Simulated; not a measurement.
# SrCd: response to strain

SrCd is deformed so: equal xy, yz and zx engineering shear strains of +2 %. What stress and forces result, by LAPW, PAW and all-electron datasets made for the crystal?

Computed with an electronic-structure code (DFT LDA, scalar-relativistic, unless a step's input says otherwise).

**1. The structure to begin with**

It takes space group Pm-3m (No. 221, cubic). Conventional cell: a = 4.003 Å, b = 4.003 Å, c = 4.003 Å, α = 90.00°, β = 90.00°, γ = 90.00°. Around Sr (site symmetry m-3m) lie 8 Cd at 3.47 Å. Around Cd (site symmetry m-3m) lie 8 Sr at 3.47 Å.

Coordinates:

```cif
data_structure
_symmetry_space_group_name_H-M 'Pm-3m'
_symmetry_Int_Tables_number 221
_cell_length_a 4.0030
_cell_length_b 4.0030
_cell_length_c 4.0030
_cell_angle_alpha 90.000
_cell_angle_beta 90.000
_cell_angle_gamma 90.000
_cell_volume 64.14
loop_
_atom_site_label
_atom_site_type_symbol
_atom_site_symmetry_multiplicity
_atom_site_Wyckoff_symbol
_atom_site_fract_x
_atom_site_fract_y
_atom_site_fract_z
_atom_site_occupancy
Sr1 Sr 1 b 0.50000 0.50000 0.50000 1
Cd1 Cd 1 a 0.00000 0.00000 0.00000 1
```

The file gives the conventional cell by its symmetry; the runs use the cell typed in the input.

Atoms are numbered in the order of the input: Sr1, Cd2.

**2. After the deformation**

Space group Pm-3m before, R-3m after.

**3. LAPW, all electrons**

Contents of input.yaml:

```yaml
crystal:
  lattice:
    - [4.003, 0.04003, 0.04003]
    - [0.04003, 4.003, 0.04003]
    - [0.04003, 0.04003, 4.003]
  atoms:
    - { symbol: Sr, position: [0.5, 0.5, 0.5] }
    - { symbol: Cd, position: [0.0, 0.0, 0.0] }
kpoints:
  mp_grid: { grid: [10, 10, 10] }
  band_path:
    path:
      - [0.0, 0.0, 0.0]
      - [0.5, 0.5, 0.5]
      - [0.5193194925, 0.4806805075, 0.5]
      - [0.5, -0.4806805075, 0.4806805075]
      - [0.5, 0.0, 0.0]
      - [0.0, 0.0, 0.0]
      - [0.4903402537, -0.4903402537, 0.0]
      - [0.5096597463, 0.0, 0.4903402537]
      - [0.5, 0.0, 0.5]
    npoints: 5
scf:
  occupations: { method: fermi_dirac, width: 0.08 }
hamiltonian:
  xc: lda
  pseudopotentials: { kind: all_electron, lapw: { basis_error: 0.0005 } }
output:
  forces: true
  stress: true
  eigenvalues: true
```

On the command line:

```
dft run input.yaml --threads 1 --pin off --max-ram 3072MiB --backend cpu --events-out ev --progress --plain --runs-dir out
```

Standard output, shortened:

```text
LAPW: plane waves up to 6.275 Å⁻¹, error target 5.0e-4 eV per atom; small_component_spin mean_spin; Sr in spheres of 1.632 Å, 26 of its electrons in bands, Dirac shells []; Cd in spheres of 1.811 Å, 20 of its electrons in bands, Dirac shells []
[...]
Pseudopotentials: kind: all_electron
Pseudopotential: Sr, LAPW, valence charge 26, Koelling and Harmon's equation, gaussian nucleus
Pseudopotential: Cd, LAPW, valence charge 20, Koelling and Harmon's equation, gaussian nucleus
Functional definition: SPW92
[...]
Crystal: 2 atoms, lattice volume = 64.125 Å³
Basis set: ecut = 150.0138748335106 eV, 251 PW (Γ), exchange–correlation at level 2
Bands: 28, of which v1, the nominal top of the filled ones, is band 23 counted from 1 (22 counted from 0)
Symmetry: 12 space group operations
Space group: R-3m (ITA 166), of the structure as read, at distance tolerance 4.0e-5 Å
k-points: 116 of 1000
[...]
SCF iter   1: F=—  HF=-238519.150338 eV  |F-HF|=—  |Δ(HF+E_count)|=         —  Δρ=5.23e-3  dr2=1.54e-2  ethr=3.36e-5  ⟨swp⟩=3.3  Hψ=21335  notcnv=0
[...]
SCF iter  10: F=-238519.018508 eV  HF=-238519.018508 eV  |F-HF|=6.98e-10  |Δ(HF+E_count)|=   5.40e-8  Δρ=2.41e-6  dr2=4.68e-9  ethr=8.71e-11  ⟨swp⟩=2.2  Hψ=10177  notcnv=0
[...]
NSCF: frozen V_eff on 41 k-points
SCF converged after 10 iterations
Free energy (F): -238519.018508 eV
[...]
E sigma→0 (E₀):  -238519.005409 eV
Entropy (-TS):   -0.026198 eV (-13.099 meV/atom)
Fermi energy:    10.061207 eV
[...]
--- Forces (eV/Å), atoms counted from 1 ---
  atom   1  Sr    -0.00000000    -0.00000000    -0.00000000
  atom   2  Cd    -0.00000000     0.00000000    -0.00000000
[...]
--- Stress (GPa, compression-positive) ---
       -2.019539      -0.369927      -0.369927
       -0.369927      -2.019539      -0.369927
       -0.369927      -0.369927      -2.019539
  P = ⅓ Tr σ = -2.0195 GPa (-20.195 kbar)
--- Band table (eV; the first three rows and the last of 116) ---
[...]
```

Wall time 26 s (1 thread of Arm Neoverse V2, shared host); peak memory 0.47 GiB.

Read from it: pressure -2.02 GPa; no gap.

**4. PAW on the default files**

Contents of input.yaml:

```yaml
crystal:
  lattice:
    - [4.003, 0.04003, 0.04003]
    - [0.04003, 4.003, 0.04003]
    - [0.04003, 0.04003, 4.003]
  atoms:
    - { symbol: Sr, position: [0.5, 0.5, 0.5] }
    - { symbol: Cd, position: [0.0, 0.0, 0.0] }
kpoints:
  mp_grid: { grid: [10, 10, 10] }
scf:
  occupations: { method: fermi_dirac, width: 0.08 }
hamiltonian:
  xc: lda
  pseudopotentials: { kind: paw }
output:
  forces: true
  stress: true
  eigenvalues: true
  efg: { contact_densities: true }
  write_density: true
  write_potential: true
  elf: true
  volumetric_format: npy
```

On the command line:

```
dft run input.yaml --threads 1 --pin off --max-ram 3072MiB --backend cpu --events-out ev --progress --plain --runs-dir out
```

Standard output, shortened:

```text
Sr, Cd: output.efg is read without spin–orbit coupling, which moves field gradients at and beside such atoms by some per cent and up to a factor of two; PAW files take it under magnetization.noncollinear and magnetization.spin_orbit
[...]
Pseudopotentials: kind: paw
Pseudopotential: Sr, paw, valence charge 10, recommended cutoff 420 eV (normal)
Pseudopotential: Cd, paw, valence charge 20, recommended cutoff 420 eV (normal)
[... 1 set-up line as earlier in the session ...]
[...]
Crystal: 2 atoms, lattice volume = 64.125 Å³
Basis set: ecut = 420 eV, 1255 PW (Γ)
Bands: 19, of which v1, the nominal top of the filled ones, is band 15 counted from 1 (14 counted from 0)
[... 2 set-up lines as earlier in the session ...]
k-points: 116 of 1000
[...]
  atom   1  Sr    -0.00000000     0.00000000    -0.00000000
  atom   2  Cd    -0.00000000    -0.00000000    -0.00000000
[...]
--- Stress (GPa, compression-positive) ---
       -2.015139      -0.370081      -0.370081
       -0.370081      -2.015139      -0.370081
       -0.370081      -0.370081      -2.015139
  P = ⅓ Tr σ = -2.0151 GPa (-20.151 kbar)
--- PAW observables at the nuclei: V_zz in 10²¹ V/m², potentials from the cell's mean, atoms counted from 1 ---
  atom   1  Sr V_zz =    +0.220379   η = 0.0000   by run symmetry: allowed
            electrostatic potential = -5509.118037 V   contact ρ = 399279.566009 e/Å³
  atom   2  Cd V_zz =    -0.883657   η = 0.0000   by run symmetry: allowed
            electrostatic potential = -7705.054751 V   contact ρ = 1031802.813301 e/Å³
--- Band table (eV; the first three rows and the last of 116) ---
  k-point 0: bands = ["-93.5169", "-54.6418", "-54.6418", "-54.6280", "-26.7447", "-8.7096", "-8.7096", "-8.7001", "0.3051", "0.3051", "0.4462", "0.4462", "0.4750", "3.0634", "10.2532", "10.2532", "12.8640", "12.8640", "12.8949"]
[...]
```

Wall time 9.8 s (1 thread of Arm Neoverse V2, shared host); peak memory 0.43 GiB.

Read from it: pressure -2.02 GPa; no gap; Vzz Sr1 0.22 (η = 0.00), Cd2 -0.88 (η = 0.00) (10²¹ V/m²).

The fields are shown in the conventional cell of this run's space group, carried over from its grid by interpolation.

Density in a lattice plane of the grid's cell (edges 5.60 and 7.07 Å, at 0.000 of the third edge), which holds Sr and Cd.

Ten even steps from ' ' (0.04 e/Å³) to '@' (26.61 e/Å³):
```
++==..                              ..==
..                                      
                                        
                                        
                                        
                                        
                                        
                                        
                                        
                                        
                                        
                                        
                                        
                                        
                                        
                                        
                                        
..                                      
++==..                              ..==
@@##::                              ::##
```
Columns run along the first of these edges and rows up along the second, over one cell in 20 and 20 even steps from the bottom left corner. Atoms in the plane (fractional): Sr at (0.00, 0.50), Cd at (0.00, 0.00).

ELF in the same plane.

Ten even steps from '0' (0.05) to '9' (0.92):
```
76422232100012322246
43322321000001232233
22223321000001233222
22233321100011233322
11122222111112222211
00000122222222210000
55300023333333200035
99850012333332100589
47983002333332003897
02884002333332004882
47983002333332003897
99850012333332100589
55300023333333200035
00000122222222210000
11122222111112222211
22233321100011233322
22223321000001233222
43322321000001232233
76422232100012322246
98532232100012322358
```
Columns run along the first of these edges and rows up along the second, over one cell in 20 and 20 even steps from the bottom left corner. Atoms in the plane (fractional): Sr at (0.00, 0.50), Cd at (0.00, 0.00).

Both are smooth fields of the valence electrons: close to the nuclei they are not physical.

**5. Datasets made for this crystal**

input.yaml, as its differences from that of step 4:

```diff
@@ -14,3 +14,3 @@
   xc: lda
-  pseudopotentials: { kind: paw }
+  pseudopotentials: { kind: all_electron, datasets: crystal }
 output:
@@ -20,5 +20 @@
   efg: { contact_densities: true }
-  write_density: true
-  write_potential: true
-  elf: true
-  volumetric_format: npy
```

On the command line:

```
dft run input.yaml --threads 1 --pin off --max-ram 3072MiB --backend cpu --events-out ev --progress --plain --runs-dir out
```

Standard output, shortened:

```text
[...]
band count auto-derived: 18 (N_el = 22.0; filled up to band 11; 15 by the electrons, moments and atoms)
Sr, Cd: output.efg is read without spin–orbit coupling, which moves field gradients at and beside such atoms by some per cent and up to a factor of two; PAW files take it under magnetization.noncollinear and magnetization.spin_orbit
[...]
[... 1 set-up line as earlier in the session ...]
Pseudopotential: Sr, paw, valence charge 10, recommended cutoff 240 eV (normal), Koelling and Harmon's equation, gaussian nucleus
Pseudopotential: Cd, paw, valence charge 12, recommended cutoff 240 eV (normal), Koelling and Harmon's equation, gaussian nucleus
[... 1 set-up line as earlier in the session ...]
[...]
Crystal: 2 atoms, lattice volume = 64.125 Å³
Basis set: ecut = 240 eV, 527 PW (Γ)
Bands: 18, of which v1, the nominal top of the filled ones, is band 11 counted from 1 (10 counted from 0)
[...]
--- Forces (eV/Å), atoms counted from 1 ---
  atom   1  Sr    -0.00000000    -0.00000000    -0.00000000
  atom   2  Cd     0.00000000     0.00000000    -0.00000000
[...]
--- Stress (GPa, compression-positive) ---
       -2.020376      -0.369897      -0.369897
       -0.369897      -2.020376      -0.369897
       -0.369897      -0.369897      -2.020376
  P = ⅓ Tr σ = -2.0204 GPa (-20.204 kbar)
--- PAW observables at the nuclei: V_zz in 10²¹ V/m², potentials from the cell's mean, atoms counted from 1 ---
  atom   1  Sr V_zz =    +0.220413   η = 0.0000   by run symmetry: allowed
            electrostatic potential = -5505.010925 V   contact ρ = 399341.817252 e/Å³
  atom   2  Cd V_zz =    -0.898222   η = 0.0000   by run symmetry: allowed
            electrostatic potential = -7700.999615 V   contact ρ = 1031759.253802 e/Å³
--- Band table (eV; the first three rows and the last of 116) ---
  k-point 0: bands = ["-25.5884", "-7.5549", "-7.5549", "-7.5454", "1.4632", "1.4632", "1.6053", "1.6053", "1.6333", "4.2164", "11.4073", "11.4073", "14.0158", "14.0158", "14.0465", "15.2357"]
[...]
```

It took 13 s on 1 thread of Arm Neoverse V2, shared host; peak memory 0.55 GiB.

Read from it: pressure -2.02 GPa; no gap; Vzz Sr1 0.22 (η = 0.00), Cd2 -0.90 (η = 0.00) (10²¹ V/m²).

**6. Stress and forces compared**

Stress (GPa, compression positive):

```
          method     xx     yy     zz     yz     xz     xy
            LAPW  -2.02  -2.02  -2.02  -0.37  -0.37  -0.37
             PAW  -2.02  -2.02  -2.02  -0.37  -0.37  -0.37
crystal datasets  -2.02  -2.02  -2.02  -0.37  -0.37  -0.37
```

| method | pressure (GPa) | Vzz Sr1 (10²¹ V/m²) | Vzz Cd2 (10²¹ V/m²) | SCF cycles, all passes |
| --- | --- | --- | --- | --- |
| LAPW | -2.02 | – | – | 10 |
| PAW | -2.02 | 0.22 | -0.88 | 6 |
| crystal datasets | -2.02 | 0.22 | -0.90 | 8 |

**7. Results**

| quantity | value |
| --- | --- |
| pressure | LAPW -2.02, PAW -2.02, crystal datasets -2.02 GPa |
| largest shear or deviatoric stress (LAPW) | 0.37 GPa |

The largest part of the stress beyond the pressure is 0.37 GPa in size; the atoms are carried along and not relaxed. No run of the undeformed cell stands beside it, so the pressure holds what the given cell had before the change. PAW: stress within 0.01 GPa of LAPW. Crystal datasets: stress within 0.01 GPa of LAPW.
